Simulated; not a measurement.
# SmAl (Pm-3m): reference runs, part 2 of 2

### Step 3. Single point, PBE, collinear spin, ferromagnetic start (atoms moved at random, drawn with an rms of 0.05 Å)

input.yaml reads:

```yaml
crystal:
  lattice:
    - [3.6711043, 0.0, 0.0]
    - [0.0, 3.6711043, 0.0]
    - [0.0, 0.0, 3.6711043]
  atoms:
    - { symbol: Sm, position: [0.499326, 0.497098, 0.498498], spin: 5.0 }
    - { symbol: Al, position: [-0.004053, 0.012739, 0.008086] }
hamiltonian:
  xc: pbe
  pseudopotentials: { kind: paw }
magnetization:
  spin_polarized: true
kpoints:
  mp_grid: { grid: [7, 7, 7] }
scf:
  occupations: { method: fermi_dirac, width: 0.05 }
output:
  forces: true
  stress: true
  eigenvalues: true
  write_density: true
  write_potential: true
  elf: true
  volumetric_format: npy
```

Potentials or basis: built-in PAW.

Launch:

```
$ dft run input.yaml --threads 2 --pin off --max-ram 5120MiB --backend cpu --events-out ev --progress --plain --runs-dir out
```

What it wrote:

```text
Warning: where this run starts from atoms, the 4f shell of Sm (site 0, from 0) starts with a moment of 5.22 μB, by Hund's first rule and in the place of the 5.00 μB that the deck gives it, the electrons of either spin spread evenly over its orbitals. The first iterations hold it so, then one of them chooses the order of the orbitals in the run's own bands; that SCF has its whole band count from the start. To start from spheres of the given moment, with no order chosen, type scf.initial_density.shell_occupations: []
Warning: RAYON_NUM_THREADS=2 ignored (pool sized by the plan → 2); use --threads N
band count auto-derived: 17 (N_el = 19.0; filled up to band 10; 16 by the electrons, moments and atoms)
Engine: dft, x86_64-unknown-linux-gnu
Pseudopotentials: kind: paw
Pseudopotential: Sm, paw, valence charge 16, recommended cutoff 420 eV (normal), Sm.paw
Pseudopotential: Al, paw, valence charge 3, recommended cutoff 420 eV (normal), Al.paw
Functional definition: PBE
  parameter kappa = 0.804
  parameter beta = 0.06672455060314922
  exchange = pbe_x(kappa = kappa, mu = beta*pi^2/3)
  correlation = pbe_c(beta = beta)
Crystal: 2 atoms, lattice volume = 49.475 Å³
Basis set: ecut = 420 eV, 949 PW (Γ), exchange–correlation on 50×50×50 points (8 copies of the dense FFT grid, shifted against one another)
Bands: 17, of which v1, the nominal top of the filled ones, is band 10 counted from 1 (9 counted from 0)
Symmetry: 1 space group operations
Space group: P1 (ITA 1), of the structure as read, at distance tolerance 3.7e-5 Å
Magnetic group: BNS 1.1 (UNI 1), of the structure as read, at distance tolerance 3.7e-5 Å
k-points: 172 of 343 (time reversal used)
Non-local potential: Sm, projectors of the file, l = 0: 3, l = 1: 2, l = 2: 2, l = 3: 3
Non-local potential: Al, projectors of the file, l = 0: 2, l = 1: 2, l = 2: 1
PAW form: soft (Blöchl's): semilocal exchange-correlation on the pseudo side does not see the compensation charge
PAW one-centre angular grid: Sm, 590 points (default); XC on 64 Gauss nodes
PAW one-centre angular grid: Al, 110 points (default); XC on 64 Gauss nodes
Initial density: superposition of atomic densities (chi_scale 0.1, normalization cell, long waves kept (reshape's long-wave potential 0.00 eV rms))
Initial wavefunctions: pseudopotential atomic-orbital guess
Functional: x = pbe(κ = 0.804, μ = 0.2195149727645171), c = pbe(β = 0.06672455060314922)
SCF iter   1: F=—  HF=-8784.212751 eV  |F-HF|=—  |Δ(HF+E_count)|=         —  Δρ=1.55e-2 (↑1.55e-2 ↓1.12e-2)  dr2=1.53e-1  dr2_m=5.78e-2  M=5.487 μB ∫|m|=5.528 μB  β_m=0.30  ethr=3.10e-3  ⟨swp⟩=5.9  Hψ=29921  notcnv=0
preconditioner: auto → none  [metal: Δε(μ)=0.037 eV  Ē_g=10.019 eV  σ=0.050 eV  W_gap=0.18  n_scr=6 (ndim 8)  ℏωp=21.8 eV  f_vac=0.000  D(μ)=2.01/eV (n_scr^D=18)  sad-step TF]
SCF iter   2: F=—  HF=-8783.797733 eV  |F-HF|=—  |Δ(HF+E_count)|=   4.15e-1  Δρ=1.20e-2 (↑1.20e-2 ↓8.59e-3)  dr2=1.02e-1  dr2_m=3.28e-2  M=5.526 μB ∫|m|=5.566 μB  β_m=0.65  ethr=8.08e-4  ⟨swp⟩=2.5  Hψ=12056  notcnv=0  defer=282
SCF iter   3: F=—  HF=-8783.047432 eV  |F-HF|=—  |Δ(HF+E_count)|=   7.50e-1  Δρ=7.32e-3 (↑7.32e-3 ↓2.18e-3)  dr2=1.80e-2  dr2_m=7.85e-3  M=5.700 μB ∫|m|=5.728 μB  β_m=0.78  ethr=5.37e-4  ⟨swp⟩=3.2  Hψ=12395  notcnv=0  defer=282
SCF iter   4: F=—  HF=-8782.609700 eV  |F-HF|=—  |Δ(HF+E_count)|=   4.38e-1  Δρ=2.08e-3 (↑2.08e-3 ↓1.43e-3)  dr2=1.35e-3  dr2_m=1.02e-3  M=5.820 μB ∫|m|=5.837 μB  β_m=0.89  ethr=9.47e-5  ⟨swp⟩=3.3  Hψ=14849  notcnv=0  defer=282
SCF iter   5: F=—  HF=-8782.578601 eV  |F-HF|=—  |Δ(HF+E_count)|=         —  Δρ=9.45e-3 (↑9.45e-3 ↓5.70e-4)  dr2=1.15e-2  dr2_m=1.00e-2  M=5.871 μB ∫|m|=5.893 μB  β_m=0.89  ethr=7.12e-6  ⟨swp⟩=2.2  Hψ=11503  notcnv=0  defer=282
Mixer restart at iter 5: flushing history
iteration 5: the lowest order of the open f orbitals that was found in this iteration's bands is taken; no other order was found there
SCF iter   6: F=—  HF=-8782.555310 eV  |F-HF|=—  |Δ(HF+E_count)|=         —  Δρ=3.60e-3 (↑3.60e-3 ↓1.15e-3)  dr2=1.35e-2  dr2_m=9.82e-4  M=5.861 μB ∫|m|=5.884 μB  β_m=0.89  ethr=7.12e-6  ⟨swp⟩=3.5  Hψ=16524  notcnv=0  defer=282
Mixer restart at iter 6: flushing history
SCF iter   7: F=—  HF=-8782.560167 eV  |F-HF|=—  |Δ(HF+E_count)|=         —  Δρ=8.52e-3 (↑8.52e-3 ↓1.65e-3)  dr2=5.81e-2  dr2_m=6.35e-3  M=5.905 μB ∫|m|=5.931 μB  β_m=0.89  ethr=7.12e-6  ⟨swp⟩=4.2  Hψ=19049  notcnv=0  defer=288
Mixer restart at iter 7: flushing history
SCF iter   8: F=—  HF=-8782.603262 eV  |F-HF|=—  |Δ(HF+E_count)|=   4.31e-2  Δρ=1.61e-2 (↑1.61e-2 ↓3.30e-3)  dr2=2.11e-1  dr2_m=2.16e-2  M=5.840 μB ∫|m|=5.862 μB  β_m=0.60  ethr=7.12e-6  ⟨swp⟩=5.0  Hψ=22077  notcnv=0  defer=382  recentre
SCF iter   9: F=—  HF=-8782.553127 eV  |F-HF|=—  |Δ(HF+E_count)|=   5.01e-2  Δρ=1.10e-3 (↑1.10e-3 ↓1.40e-4)  dr2=6.50e-4  dr2_m=1.38e-4  M=5.888 μB ∫|m|=5.912 μB  β_m=0.49  ethr=7.12e-6  ⟨swp⟩=4.1  Hψ=20074  notcnv=0  defer=356
SCF iter  10: F=—  HF=-8782.553413 eV  |F-HF|=—  |Δ(HF+E_count)|=   2.86e-4  Δρ=5.88e-4 (↑5.88e-4 ↓1.08e-4)  dr2=1.19e-4  dr2_m=4.86e-5  M=5.888 μB ∫|m|=5.912 μB  β_m=0.74  ethr=3.42e-6  ⟨swp⟩=2.5  Hψ=10433  notcnv=0  defer=356
SCF iter  11: F=—  HF=-8782.554266 eV  |F-HF|=—  |Δ(HF+E_count)|=   8.53e-4  Δρ=1.09e-4 (↑1.09e-4 ↓7.10e-5)  dr2=7.09e-6  dr2_m=2.29e-6  M=5.901 μB ∫|m|=5.925 μB  β_m=0.83  ethr=6.25e-7  ⟨swp⟩=2.1  Hψ=10960  notcnv=0  defer=356
SCF iter  12: F=—  HF=-8782.554234 eV  |F-HF|=—  |Δ(HF+E_count)|=   3.20e-5  Δρ=1.17e-4 (↑1.17e-4 ↓3.07e-5)  dr2=4.70e-6  dr2_m=1.86e-6  M=5.902 μB ∫|m|=5.925 μB  β_m=0.92  ethr=3.73e-8  ⟨swp⟩=2.0  Hψ=9367  notcnv=0  defer=356
SCF iter  13: F=—  HF=-8782.554252 eV  |F-HF|=—  |Δ(HF+E_count)|=   1.76e-5  Δρ=1.90e-5 (↑1.90e-5 ↓1.52e-5)  dr2=9.19e-7  dr2_m=5.96e-8  M=5.905 μB ∫|m|=5.928 μB  β_m=0.82  ethr=2.47e-8  ⟨swp⟩=2.0  Hψ=9416  notcnv=0  defer=356
SCF iter  14: F=—  HF=-8782.554251 eV  |F-HF|=—  |Δ(HF+E_count)|=   2.03e-7  Δρ=1.09e-5 (↑1.09e-5 ↓2.14e-6)  dr2=5.27e-8  dr2_m=1.54e-8  M=5.905 μB ∫|m|=5.928 μB  β_m=0.91  ethr=4.84e-9  ⟨swp⟩=2.0  Hψ=9098  notcnv=0  defer=356
SCF iter  15: F=—  HF=-8782.554252 eV  |F-HF|=—  |Δ(HF+E_count)|=   1.69e-7  Δρ=2.18e-6 (↑2.18e-6 ↓1.06e-6)  dr2=3.20e-9  dr2_m=7.78e-10  M=5.905 μB ∫|m|=5.928 μB  β_m=0.92  ethr=2.77e-10  ⟨swp⟩=2.0  Hψ=9443  notcnv=0  defer=356
SCF iter  16: F=-8782.554252 eV  HF=-8782.554252 eV  |F-HF|=4.97e-8  |Δ(HF+E_count)|=   7.57e-9  Δρ=1.00e-5 (↑1.00e-5 ↓1.37e-6)  dr2=5.06e-8  dr2_m=1.16e-8  M=5.905 μB ∫|m|=5.928 μB  ethr=1.68e-11  ⟨swp⟩=8.7  Hψ=35628  notcnv=0
SCF 1 converged in 16 iterations: F = -8782.554252 eV  dr2 = 5.06e-8
SCF converged after 16 iterations
Magnetization: 5.9053 μB (12.4526 up, 6.5474 down)
Absolute magnetization: 5.9282 μB (∫|ρ↑−ρ↓|, with the PAW one-centre terms)
Spin contamination: 0.0657 ħ² per cell (⟨S²⟩ above its minimum at these occupations)
Per-site moments (μB) at R_I (Å): [(5.624318576907426, 1.286503761780233), (0.0030404635408574857, 1.286503761780233)]
Free energy (F): -8782.554252 eV
Harris-Foulkes:  -8782.554252 eV  (|F-HF|=4.97e-8)
Internal energy: -8782.476291 eV  (E = F + TS)
E sigma→0 (E₀):  -8782.515271 eV
Entropy (-TS):   -0.077960 eV (-38.980 meV/atom)
Fermi energy:    10.414870 eV
--- Per-component energies (eV) ---
  E_band       = -6.449132
  E_kinetic    = 359.202421
  E_local      = -1697.652362  (includes V_loc(G=0)·N_el)
  E_nonlocal   = 407.438890
  E_hartree    = 681.751917
  E_xc         = -216.762698
  E_vxc        = -222.444913  (∫ρ·V_xc dr)
  E_paw        = -6691.000501  (= ΣΔE_a)
  E_vpaw       = -216.485613  (= ΣTr[D̂ρ^β])
  E_aug_tail   = -0.000002  (compensation charges beyond the density's cutoff)
  E_ewald      = -1625.453957
  E_smearing   = -0.077960  (= −TS)
  E_closure    = -0.000000  (closes the sum)
  Σ components = -8782.554252   (vs F -8782.554252, Δ=0.00e0)
--- Forces (eV/Å), atoms counted from 1 ---
  atom   1  Sm    -0.04926988     0.22669662     0.13946983
  atom   2  Al     0.04923634    -0.22670925    -0.13944154
  max |Σ_I F_I| component: 3.35e-5 eV/Å
--- Stress (GPa, compression-positive) ---
        2.762483      -0.023561      -0.014483
       -0.023552       2.718912       0.066712
       -0.014486       0.066715       2.747363
  P = ⅓ Tr σ = 2.7429 GPa (27.429 kbar)
--- Band table (eV; the first three rows and the last of 344) ---
  k-point 0 ↑: bands = ["-29.4530", "-8.8408", "-8.8400", "-8.8391", "3.2079", "9.8132", "9.8168", "9.9489", "9.9570", "9.9580", "9.9609", "10.2875", "10.2879", "10.2884", "14.1199", "14.1263", "14.1450"]
  k-point 1 ↑: bands = ["-29.4472", "-8.9471", "-8.8306", "-8.8300", "3.5115", "9.6727", "9.9084", "9.9398", "9.9403", "9.9729", "9.9774", "10.2961", "10.2966", "10.3304", "13.1603", "13.1716", "13.7599"]
  k-point 2 ↑: bands = ["-29.4341", "-9.1775", "-8.8088", "-8.8082", "4.3409", "8.6918", "9.9207", "9.9580", "10.0165", "10.0182", "10.0611", "10.3217", "10.3220", "10.5412", "12.1198", "12.1297", "14.3345"]
  k-point 171 ↓: bands = ["-26.8488", "-7.4490", "-6.9269", "-6.9081", "5.9107", "8.1685", "10.5580", "12.3150", "12.3591", "13.4592", "13.6526", "13.7692", "13.8932", "13.9949", "14.1235", "14.2311", "14.9770"]
```

rho_z.tsv:

```text
# z_ang	rho[e/angstrom^3]	rho_spin[e/angstrom^3]
# format = dft-planar-average/11
# lattice	3.671104300	0.000000000	0.000000000
# lattice	0.000000000	3.671104300	0.000000000
# lattice	0.000000000	0.000000000	3.671104300
# sites	2
# site	62	1.833077826	1.824898605	1.830038151
# site	13	-0.014878986	0.046766198	0.029684549
0.000000	1.378010e-1	4.361692e-3
0.146844	1.386043e-1	4.562324e-3
0.293688	1.407177e-1	5.118038e-3
0.440533	1.454372e-1	6.172134e-3
0.587377	1.552217e-1	8.095693e-3
0.734221	1.746848e-1	1.163601e-2
[... 17 lines left out ...]
3.377416	1.392519e-1	4.939455e-3
3.524260	1.379079e-1	4.476320e-3
```

v_z.tsv:

```text
# z_ang	v_es[eV]	v_tot_up[eV]	v_tot_dn[eV]
# format = dft-planar-average/11
# xc	pbe
# density_cutoff_ev	1680
# datasets	Sm=:simpson_from_first_knot:soft	Al=:simpson_from_first_knot:soft
# lattice	3.671104300	0.000000000	0.000000000
# lattice	0.000000000	3.671104300	0.000000000
# lattice	0.000000000	0.000000000	3.671104300
# sites	2
# site	62	1.833077826	1.824898605	1.830038151
# site	13	-0.014878986	0.046766198	0.029684549
0.000000	7.727387e0	-1.898299e0	-1.724766e0
0.146844	7.660731e0	-1.941956e0	-1.760220e0
0.293688	7.502757e0	-1.939258e0	-1.767389e0
0.440533	7.317707e0	-1.864645e0	-1.717874e0
0.587377	7.223304e0	-1.768555e0	-1.617418e0
0.734221	7.175649e0	-1.907641e0	-1.717309e0
[... 17 lines left out ...]
3.377416	7.588840e0	-1.729697e0	-1.557682e0
3.524260	7.692295e0	-1.848153e0	-1.667352e0
```

Run time: 58 s. Hardware: 2 threads of Intel Xeon at 2.70GHz, shared host; peak memory 0.56 GiB.

What came out:

| Item | Value |
| --- | --- |
| Free energy | -8782.5543 eV |
| Pressure | 2.7 GPa |
| Band gap on the k mesh | none (metal or under the smearing width) |
| Net moment | 5.91 μB per cell |
| Absolute moment | 5.93 μB per cell |
| Site moments | Sm +5.62; Al +0.00 μB |

Levels at points of the mesh, in eV from the Fermi level:
Spin up:
| k point | band 10 | band 11 | band 12 | band 13 | band 14 | band 15 | band 16 | band 17 |
| --- | --- | --- | --- | --- | --- | --- | --- | --- |
| (0.00, 0.00, 0.00) | -0.46 | -0.45 | -0.13 | -0.13 | -0.13 | 3.71 | 3.71 | 3.73 |
Spin down:
| k point | band 4 | band 5 | band 6 | band 7 | band 8 | band 9 | band 10 | band 11 |
| --- | --- | --- | --- | --- | --- | --- | --- | --- |
| (0.00, 0.00, 0.00) | -17.29 | -6.94 | 0.18 | 0.19 | 2.74 | 2.74 | 2.75 | 3.26 |

Caveat: the magnetic or orbital state may not be the lowest; spin-orbit coupling is left out, which moves the levels of the heavy elements; without U or exact exchange the f levels are misplaced, which can shift volumes.
